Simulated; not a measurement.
**The first electron to leave Hs¹¹⁺**

Hs¹¹⁺ stands in [Hg] 5f14 6p3. From which sub-shell is an electron easiest to take? Each removal is a run of its own. The parent's configuration is the lowest that an earlier search found at this level.

Program: a radial shooting solver on a logarithmic mesh, Libxc functionals. Level of theory: non-relativistic Kohn-Sham, PBE, spin-polarised, spherical densities, point nucleus; open shells are filled with parallel spins first. These are calculated values, not measurements, unless marked.

5 further runs of the same task are left out: 5 set aside as unsound or not needed.

### 1 Starting point

- element: hassium (Z = 108)
- charge: +11
- electrons: 97
- configuration: [Hg] 5f14 6p3

Outer shells as boxes (Hund's rule):

Hs¹¹⁺
```
[Hg] core
5f [↑↓][↑↓][↑↓][↑↓][↑↓][↑↓][↑↓]
6p [↑ ][↑ ][↑ ]
```

In the logs a row gives level, spin channel, occupation and eigenvalue; Etot, Ekin, Encl (electron-nucleus), Eh (Hartree) and Exc are energies, all in hartree; err is the last residual, it the number of iterations.

### 2 The parent, Hs¹¹⁺

From an earlier run at this level the parent has E = -37527.158956 hartree and these outer levels (eV):

```
  level  occupation  energy (eV)
  5d up           5      -389.60
5d down           5      -389.04
  5f up           7      -223.87
5f down           7      -222.81
  6s up           1      -218.41
6s down           1      -214.82
  6p up           3      -192.91
6p down           0      -189.24
```

### 3 Remove 6p: [Hg] 5f14 6p2

The run's settings:

```text
Z 108
configuration [Hg] 5f14 6p2
relativity non-relativistic
functional pbe,pbe
spin polarised
nucleus point
```

The log of the run:

```text
1s      1   1.0000       -5157.53331902
2s      1   1.0000        -929.93764519
2p      1   3.0000        -904.73677016
3s      1   1.0000        -252.29432396
3p      1   3.0000        -239.51403417
3d      1   5.0000        -215.62288276
4s      1   1.0000         -74.42900956
4p      1   3.0000         -68.19262078
4d      1   5.0000         -56.47687568
4f      1   7.0000         -39.98972020
5s      1   1.0000         -22.59949406
5p      1   3.0000         -19.92329095
5d      1   5.0000         -15.08386574
5f      1   7.0000          -8.97815155
6s      1   1.0000          -8.68573651
6p      1   2.0000          -7.73103359
1s      2   1.0000       -5157.52748619
2s      2   1.0000        -929.93500938
2p      2   3.0000        -904.73205565
3s      2   1.0000        -252.29180644
3p      2   3.0000        -239.51060632
3d      2   5.0000        -215.61943590
4s      2   1.0000         -74.42386479
4p      2   3.0000         -68.18705561
4d      2   5.0000         -56.47131133
4f      2   7.0000         -39.98469884
5s      2   1.0000         -22.58861531
5p      2   3.0000         -19.91155983
5d      2   5.0000         -15.06897255
5f      2   7.0000          -8.95026213
6s      2   1.0000          -8.59141928
6p      2   0.0000          -7.63488960
Etot -37519.749386791824
Ekin 37513.78161799147
Encl -88311.66395301056
Eh 13837.75203412808
Exc -559.6190859008232
err 9.51094860739686e-09
it 14
```

E − E(parent) = 201.62 eV.

### 4 Remove 6s: [Xe] 4f14 5d10 5f14 6s1 6p3

The run's settings:

```text
Z 108
configuration [Xe] 4f14 5d10 5f14 6s1 6p3
relativity non-relativistic
functional pbe,pbe
spin polarised
nucleus point
```

The log of the run:

```text
1s      1   1.0000       -5157.55947846
2s      1   1.0000        -929.96351032
2p      1   3.0000        -904.76255721
3s      1   1.0000        -252.32171199
3p      1   3.0000        -239.54152839
3d      1   5.0000        -215.65020126
4s      1   1.0000         -74.45909383
4p      1   3.0000         -68.22281467
4d      1   5.0000         -56.50702586
4f      1   7.0000         -40.01950926
5s      1   1.0000         -22.63257194
5p      1   3.0000         -19.95663653
5d      1   5.0000         -15.11827759
5f      1   7.0000          -9.01670271
6s      1   1.0000          -8.74162309
6p      1   3.0000          -7.78556586
1s      2   1.0000       -5157.54728572
2s      2   1.0000        -929.95747738
2p      2   3.0000        -904.75330928
3s      2   1.0000        -252.31614244
3p      2   3.0000        -239.53450779
3d      2   5.0000        -215.64321528
4s      2   1.0000         -74.44818081
4p      2   3.0000         -68.21121325
4d      2   5.0000         -56.49549752
4f      2   7.0000         -40.00911720
5s      2   1.0000         -22.60943329
5p      2   3.0000         -19.93159461
5d      2   5.0000         -15.08637099
5f      2   7.0000          -8.95839766
6s      2   0.0000          -8.55574572
6p      2   0.0000          -7.59734690
Etot -37518.93455905429
Ekin 37512.98017235077
Encl -88307.46184600334
Eh 13835.256303019203
Exc -559.7091884209223
err 9.051346297772653e-09
it 14
```

E − E(parent) = 223.80 eV.

### 5 Remove 5f: [Hg] 5f13 6p3

The run's settings:

```text
Z 108
configuration [Hg] 5f13 6p3
relativity non-relativistic
functional pbe,pbe
spin polarised
nucleus point
```

The log of the run:

```text
1s      1   1.0000       -5157.82176796
2s      1   1.0000        -930.26162390
2p      1   3.0000        -905.05441121
3s      1   1.0000        -252.64426848
3p      1   3.0000        -239.86349881
3d      1   5.0000        -215.97091671
4s      1   1.0000         -74.75672107
4p      1   3.0000         -68.52064831
4d      1   5.0000         -56.80621711
4f      1   7.0000         -40.32602086
5s      1   1.0000         -22.89436128
5p      1   3.0000         -20.21327407
5d      1   5.0000         -15.36211518
5f      1   7.0000          -9.22748707
6s      1   1.0000          -8.82013278
6p      1   3.0000          -7.85367785
1s      2   1.0000       -5157.81284685
2s      2   1.0000        -930.25631341
2p      2   3.0000        -905.04645383
3s      2   1.0000        -252.62782142
3p      2   3.0000        -239.84656953
3d      2   5.0000        -215.95683728
4s      2   1.0000         -74.74383039
4p      2   3.0000         -68.50687973
4d      2   5.0000         -56.79165684
4f      2   7.0000         -40.30894436
5s      2   1.0000         -22.84589725
5p      2   3.0000         -20.16342065
5d      2   5.0000         -15.30772432
5f      2   6.0000          -9.15645089
6s      2   1.0000          -8.66785128
6p      2   0.0000          -7.70086925
Etot -37518.48890969664
Ekin 37512.53812214971
Encl -88281.43554522241
Eh 13809.465685127425
Exc -559.0571717513697
err 8.05394031836104e-09
it 14
```

E − E(parent) = 235.92 eV.

### 6 Remove 5d: [Xe] 4f14 5d9 5f14 6s2 6p3

The run's settings:

```text
Z 108
configuration [Xe] 4f14 5d9 5f14 6s2 6p3
relativity non-relativistic
functional pbe,pbe
spin polarised
nucleus point
```

The log of the run:

```text
1s      1   1.0000       -5158.00994722
2s      1   1.0000        -930.42362872
2p      1   3.0000        -905.22613150
3s      1   1.0000        -252.73786912
3p      1   3.0000        -239.95951196
3d      1   5.0000        -216.07732507
4s      1   1.0000         -74.84981464
4p      1   3.0000         -68.61451760
4d      1   5.0000         -56.90181844
4f      1   7.0000         -40.41521414
5s      1   1.0000         -22.95621093
5p      1   3.0000         -20.27305283
5d      1   5.0000         -15.41706974
5f      1   7.0000          -9.27031348
6s      1   1.0000          -8.83150312
6p      1   3.0000          -7.86358561
1s      2   1.0000       -5158.00056965
2s      2   1.0000        -930.40518138
2p      2   3.0000        -905.20755204
3s      2   1.0000        -252.72714216
3p      2   3.0000        -239.94777016
3d      2   5.0000        -216.06233169
4s      2   1.0000         -74.83355436
4p      2   3.0000         -68.59674270
4d      2   5.0000         -56.88174279
4f      2   7.0000         -40.39596380
5s      2   1.0000         -22.89940884
5p      2   3.0000         -20.21559822
5d      2   4.0000         -15.35690291
5f      2   7.0000          -9.19837252
6s      2   1.0000          -8.68668502
6p      2   0.0000          -7.71761536
Etot -37512.33399677333
Ekin 37506.38301417923
Encl -88261.29079270229
Eh 13801.385806519023
Exc -558.812024769295
err 8.230670756966849e-09
it 14
```

E − E(parent) = 403.41 eV.

### 7 Results

```csv
case,final configuration,Δ-SCF (eV),−ε of the level emptied (eV)
remove 6p,[Hg] 5f14 6p2,201.62,192.91
remove 6s,[Xe] 4f14 5d10 5f14 6s1 6p3,223.80,214.82
remove 5f,[Hg] 5f13 6p3,235.92,222.81
remove 5d,[Xe] 4f14 5d9 5f14 6s2 6p3,403.41,389.04
```

In words: Removal from 6p costs least (201.62 eV), ahead of 6s (223.80 eV). 6p is also the highest occupied level of the parent. NIST lists 227 eV (theoretical); its ground configuration differs from the one found lowest here for the parent and the ion. Relativity is left out here, which matters for elements this heavy. Open shells are spherical and high-spin; term and fine-structure splittings are not resolved.

Time and hardware: 5 timed runs behind this needed 0.19 to 0.23 s of wall time each (median 0.19 s), on one thread (processor not recorded).
